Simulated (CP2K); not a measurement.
# C11H16 (4-tert-butyltoluene): a chain of runs

We compute a structure relaxation (PM3), then molecular dynamics (PM3) of C11H16 (4-tert-butyltoluene). 

Program for the calculation: CP2K 2026.2.

1 further run of the same task is left out (set aside as unsound or not needed).

**The experiment to reproduce.**

From CRC Handbook of Chemistry and Physics, for the gas at 298.15 K: heat of formation -13.6 kcal/mol.

The results are compared with them further down.

### 1 Starting point

C11H16: 27 atoms, total charge 0, spin state singlet. SMILES: `Cc1ccc(C(C)(C)C)cc1`. Geometry: relaxed at GFN2-xTB. This is one conformer, not always the lowest. The run starts from this shape.

Some bond lengths: C1–C2 1.499 Å, C2–C3 1.386 Å, C3–C4 1.384 Å, C4–C5 1.389 Å, C5–C6 1.521 Å, C6–C7 1.535 Å, C6–C8 1.535 Å, C6–C9 1.531 Å, C5–C10 1.393 Å, C2–C11 1.389 Å, C10–C11 1.381 Å, C1–H12 1.088 Å, C1–H13 1.091 Å, C1–H14 1.088 Å, C3–H15 1.081 Å, C4–H16 1.078 Å. Some angles: C1–C2–C3 121.1°, C1–C2–C11 121.1°, C3–C2–C11 117.8°, C2–C3–C4 121.2°, C3–C4–C5 121.2°, C4–C5–C6 123.2°, C4–C5–C10 117.3°, C6–C5–C10 119.6°, C5–C6–C7 109.0°, C5–C6–C8 109.1°.

### 2 A geometry optimisation at PM3 (run 1)

Contents of job.inp:

```
&GLOBAL
    PROJECT job
    RUN_TYPE GEO_OPT
    PRINT_LEVEL LOW
&END GLOBAL

&FORCE_EVAL
    METHOD QS
    &DFT
        CHARGE 0
        MULTIPLICITY 1
        # Quickstep
        &QS
            METHOD PM3
            EPS_DEFAULT 1.0E-10
            &SE
                &COULOMB
                    CUTOFF [angstrom] 50
                    RC_RANGE [angstrom] 0
                &END COULOMB
                &EXCHANGE
                    CUTOFF [angstrom] 50
                    RC_RANGE [angstrom] 0
                &END EXCHANGE
            &END SE
        &END QS
        &POISSON
            PERIODIC NONE
            POISSON_SOLVER ANALYTIC
        &END POISSON
        &SCF
            SCF_GUESS ATOMIC
            EPS_SCF 1.0E-06
            MAX_SCF 80
            ADDED_MOS 4
            &DIAGONALIZATION
                ALGORITHM STANDARD
            &END DIAGONALIZATION
            &MIXING
                METHOD DIRECT_P_MIXING
                ALPHA 0.4
            &END MIXING
        &END SCF
        # extra output
        &PRINT
            &MOMENTS
                PERIODIC F
                REFERENCE COM
                MAX_MOMENT 1
            &END MOMENTS
            &MULLIKEN OFF
            &END MULLIKEN
            &HIRSHFELD OFF
            &END HIRSHFELD
        &END PRINT
    &END DFT
    &SUBSYS
        # vacuum box
        &CELL
            ABC [angstrom] 14.3 18 13.8
            PERIODIC NONE
        &END CELL
        &COORD
            C     -0.212090    -4.116450    -0.206470
            C     -0.139060    -2.622580    -0.110990
            C     -1.121500    -1.897180     0.544860
            C     -1.065720    -0.515720     0.617210
            C     -0.024030     0.194540     0.034990
            C      0.080900     1.710730     0.088290
            C      0.069880     2.263090    -1.344150
            C      1.392540     2.099080     0.785350
            C     -1.075330     2.356200     0.856910
            C      0.958980    -0.539790    -0.624240
            C      0.904420    -1.917570    -0.696390
            H     -0.737160    -4.534590     0.649500
            H     -0.752860    -4.406650    -1.108280
            H      0.783680    -4.551310    -0.257530
            H     -1.946680    -2.418080     1.010760
            H     -1.855750    -0.002610     1.141320
            H      0.917880     1.896170    -1.916130
            H     -0.842060     1.961600    -1.855440
            H      0.114410     3.350200    -1.328770
            H      1.474770     3.181860     0.854220
            H      1.419320     1.685670     1.791500
            H      2.256130     1.726500     0.241470
            H     -1.099320     2.012030     1.888300
            H     -2.030230     2.136830     0.384870
            H     -0.946080     3.436950     0.866640
            H      1.789270    -0.032750    -1.093070
            H      1.685710    -2.456180    -1.214720
        &END COORD
        &TOPOLOGY
            &CENTER_COORDINATES
            &END CENTER_COORDINATES
        &END TOPOLOGY
    &END SUBSYS
&END FORCE_EVAL

&MOTION
    &GEO_OPT
        OPTIMIZER BFGS
        MAX_ITER 100
        MAX_FORCE 4.5E-04
        RMS_FORCE 3.0E-04
    &END GEO_OPT
    &PRINT
        &TRAJECTORY
            &EACH
                GEO_OPT 1
            &END EACH
        &END TRAJECTORY
        &FORCES ON
            &EACH
                GEO_OPT 1
            &END EACH
        &END FORCES
        &RESTART OFF
        &END RESTART
        &RESTART_HISTORY OFF
        &END RESTART_HISTORY
    &END PRINT
&END MOTION
```

Launch:

```bash
OMP_NUM_THREADS=1 cp2k.psmp -i job.inp > job.out 2>&1
```

Output:

```text
CP2K| version string:                                       CP2K version 2026.2
[...]
 GLOBAL| Method name                                                        CP2K
[...]
 GLOBAL| Run type                                                        GEO_OPT
[...]
                             - Atoms:                                         27
[...]
                             - Spherical basis functions:                     60
[...]
 Number of electrons:                                                         60
[...]
     1 P_Mix/Diag. 0.40E+00    0.0     0.84499926       -38.1338600154 -3.81E+01
[...]
  *** SCF run converged in    16 steps ***
[...]
 ENERGY| Total FORCE_EVAL ( QS ) energy [hartree]            -56.985107349948890
[...]
 OPT| Step number                                                              0
[...]
 OPT| Total energy [hartree]                                      -56.9851073499
[...]
 OPT| Step number                                                              6
[...]
 OPT| Total energy [hartree]                                      -56.9875385057
[...]
 OPT| Step number                                                              7
[...]
 OPT| Total energy [hartree]                                      -56.9875415938
[...]
 ***                    GEOMETRY OPTIMIZATION COMPLETED                      ***
[...]
     8 DIIS/Diag.  0.19E-06    0.0     0.00000054       -56.9875415938 -7.42E-12
  *** SCF run converged in     8 steps ***
  Core-core repulsion energy [eV]:                           7710.12920283297808
  Core Hamiltonian energy [eV]:                             -2298.08456324888721
  Two-electron integral energy [eV]:                       -13925.50901787045223
  Electronic energy [eV]:                                   -9260.83907218411332
  Total energy [eV]:                                        -1550.70986935113524
  Atomic reference energy [eV]:                              1550.36732813087974
  Heat of formation [kcal/mol]:                                -7.89918881994795
[...]
 SE_DIPOLE| Moment [Debye]          0.00878571      -0.02026222       0.03877525
 SE_DIPOLE| Derivative [a.u.]       0.00000000       0.00000000       0.00000000
 ENERGY| Total FORCE_EVAL ( QS ) energy [hartree]            -56.987541593828496
[...]
```

Wall time 1.1 s (1 thread of Arm Neoverse N1, shared host); peak memory 0.14 GiB.

The path in brief:

```csv
step,energy from the first frame kept (eV),largest force (eV/Å)
1,0.0000,0.2757
2,-0.0044,0.1980
3,-0.0063,0.1301
4,-0.0064,0.1249
5,-0.0072,0.0290
6,-0.0073,0.0325
7,-0.0074,0.0129
8,-0.0074,0.0129
```

After the run. Some bond lengths: C1–C2 1.485 Å, C2–C3 1.394 Å, C3–C4 1.391 Å, C4–C5 1.395 Å, C5–C6 1.517 Å, C6–C7 1.532 Å, C6–C8 1.532 Å, C6–C9 1.530 Å, C5–C10 1.400 Å, C2–C11 1.396 Å, C10–C11 1.388 Å, C1–H12 1.098 Å, C1–H13 1.099 Å, C1–H14 1.098 Å, C3–H15 1.096 Å, C4–H16 1.097 Å. Some angles: C1–C2–C3 120.6°, C1–C2–C11 120.5°, C3–C2–C11 118.9°, C2–C3–C4 120.6°, C3–C4–C5 120.9°, C4–C5–C6 122.5°, C4–C5–C10 118.3°, C6–C5–C10 119.2°, C5–C6–C7 109.1°, C5–C6–C8 109.2°.

### 3 A short trajectory at PM3 (LANGEVIN dynamics) (run 2)

Contents of qs.inp:

```
&GLOBAL
  PROJECT qs
  RUN_TYPE MD
  PRINT_LEVEL LOW
  SEED 916
&END GLOBAL

&MOTION
  &MD
    ENSEMBLE LANGEVIN
    STEPS 30
    TIMESTEP 0.5
    TEMPERATURE 500
    &LANGEVIN
      GAMMA 0.01
    &END LANGEVIN
  &END MD
  &PRINT
    &TRAJECTORY
      &EACH
        MD 1
      &END EACH
    &END TRAJECTORY
    &FORCES ON
      &EACH
        MD 1
      &END EACH
    &END FORCES
    &RESTART OFF
    &END RESTART
    &RESTART_HISTORY OFF
    &END RESTART_HISTORY
  &END PRINT
&END MOTION

&FORCE_EVAL
  METHOD QUICKSTEP
  &DFT
    &QS
      METHOD PM3
      EPS_DEFAULT 1.0E-10
      &SE
        &COULOMB
          CUTOFF [angstrom] 50
          RC_RANGE [angstrom] 0
        &END COULOMB
        &EXCHANGE
          CUTOFF [angstrom] 50
          RC_RANGE [angstrom] 0
        &END EXCHANGE
      &END SE
    &END QS
    &POISSON
      PERIODIC NONE
      POISSON_SOLVER ANALYTIC
    &END POISSON
    &SCF
      SCF_GUESS ATOMIC
      EPS_SCF 1.0E-06
      MAX_SCF 80
      ADDED_MOS 4
      &DIAGONALIZATION
        ALGORITHM STANDARD
      &END DIAGONALIZATION
      &MIXING
        METHOD DIRECT_P_MIXING
        ALPHA 0.4
      &END MIXING
    &END SCF
    &PRINT
      &MOMENTS
        PERIODIC F
        REFERENCE COM
        MAX_MOMENT 1
      &END MOMENTS
      &MULLIKEN OFF
      &END MULLIKEN
      &HIRSHFELD OFF
      &END HIRSHFELD
    &END PRINT
  &END DFT
  &SUBSYS
    &CELL
      ABC 14.3 18 13.8
      PERIODIC NONE
    &END CELL
    &COORD
      C      6.825009     5.457412     6.707787
      C      6.896272     6.938130     6.799148
      C      5.904364     7.656213     7.464344
      C      5.963321     9.043715     7.536526
      C      7.014889     9.746879     6.947483
      C      7.116674    11.259394     7.002201
      C      7.105628    11.813826     5.574495
      C      8.424206    11.650161     7.697572
      C      5.963878    11.910188     7.769201
      C      8.008735     9.018683     6.282537
      C      7.952510     7.634060     6.209026
      H      6.301488     5.019714     7.568171
      H      6.281655     5.155417     5.801727
      H      7.823877     5.003607     6.660578
      H      5.070562     7.123514     7.935753
      H      5.163282     9.572444     8.068371
      H      7.959367    11.448278     4.987919
      H      6.190431    11.522799     5.043130
      H      7.155091    12.911114     5.575702
      H      8.522915    12.741762     7.769843
      H      8.468367    11.244220     8.716338
      H      9.303144    11.277385     7.154293
      H      5.924701    11.569979     8.812744
      H      4.991907    11.694187     7.305662
      H      6.077793    13.003235     7.788730
      H      8.848388     9.544768     5.810668
      H      8.741917     7.082742     5.685765
    &END COORD
    &TOPOLOGY
      &CENTER_COORDINATES
      &END CENTER_COORDINATES
    &END TOPOLOGY
  &END SUBSYS
&END FORCE_EVAL
```

Launch:

```bash
OMP_NUM_THREADS=1 cp2k.psmp -i qs.inp -o qs.out
```

Output:

```text
CP2K| version string:                                       CP2K version 2026.2
[...]
 GLOBAL| Method name                                                        CP2K
[...]
 GLOBAL| Run type                                                             MD
[...]
                             - Atoms:                                         27
[...]
                             - Spherical basis functions:                     60
[...]
 Number of electrons:                                                         60
[...]
     1 P_Mix/Diag. 0.40E+00    0.0     0.84616560       -38.2204640683 -3.82E+01
[...]
  *** SCF run converged in    16 steps ***
[...]
 ENERGY| Total FORCE_EVAL ( QS ) energy [hartree]            -56.987541593833271
[...]
 MD| Step number                                                               1
[...]
     9 DIIS/Diag.  0.17E-06    0.0     0.00000081       -56.9568851865 -1.58E-11
  *** SCF run converged in     9 steps ***
  Core-core repulsion energy [eV]:                           7667.46055676894230
  Core Hamiltonian energy [eV]:                             -2296.29222249559598
  Two-electron integral energy [eV]:                       -13842.08800071185760
  Electronic energy [eV]:                                   -9217.33622285152524
  Total energy [eV]:                                        -1549.87566608258362
  Atomic reference energy [eV]:                              1550.36732813087974
  Heat of formation [kcal/mol]:                                11.33799708017269
[...]
 SE_DIPOLE| Moment [Debye]          0.17266861      -0.02175372       0.29430808
 SE_DIPOLE| Derivative [a.u.]      -0.00007934      -0.00018075      -0.00003306
 ENERGY| Total FORCE_EVAL ( QS ) energy [hartree]            -56.956885186462273
[...]
 MD| Temperature [K]                             301.484882           322.129891
[...]
```

Wall time 2.7 s (1 thread of Arm Neoverse N1, shared host); peak memory 0.14 GiB.

Step by step:

```csv
step,potential energy change (eV),largest force (eV/Å),temperature (K)
0,0.0000,0.0129,500
2,0.1279,1.6922,473
4,0.3839,2.8911,399
6,0.5461,2.7862,327
8,0.6006,1.8062,306
10,0.6900,2.6440,292
12,0.8673,3.6389,255
14,1.0338,4.0480,224
16,1.0699,3.8348,221
18,0.9485,3.1535,278
20,0.7614,2.4875,348
22,0.6711,2.3314,368
24,0.7373,2.2056,346
26,0.8478,3.7922,310
28,0.8567,3.8892,313
30,0.8342,2.6055,301
```

### 4 Summary of results

| quantity | value |
| --- | --- |
| run 1, PM3: total energy at the end | -56.98754 Eh |
| run 1, PM3: dipole moment | 0.04 D |
| run 1, PM3: heat of formation | -7.9 kcal/mol |
| run 2, PM3: potential energy of the last frame | -56.95689 Eh |

What this shows: The optimisation (run 1, PM3) took 7 steps. At PM3: The measured heat of formation at 298 K is -13.6 kcal/mol (CRC Handbook of Chemistry and Physics); the method is off by +5.7 kcal/mol. The run spans only 15 fs, so it is not equilibrated: the temperature averages 309 K over its second half, against 500 K at the start, as kinetic energy flows into the vibrations of a start near a minimum.
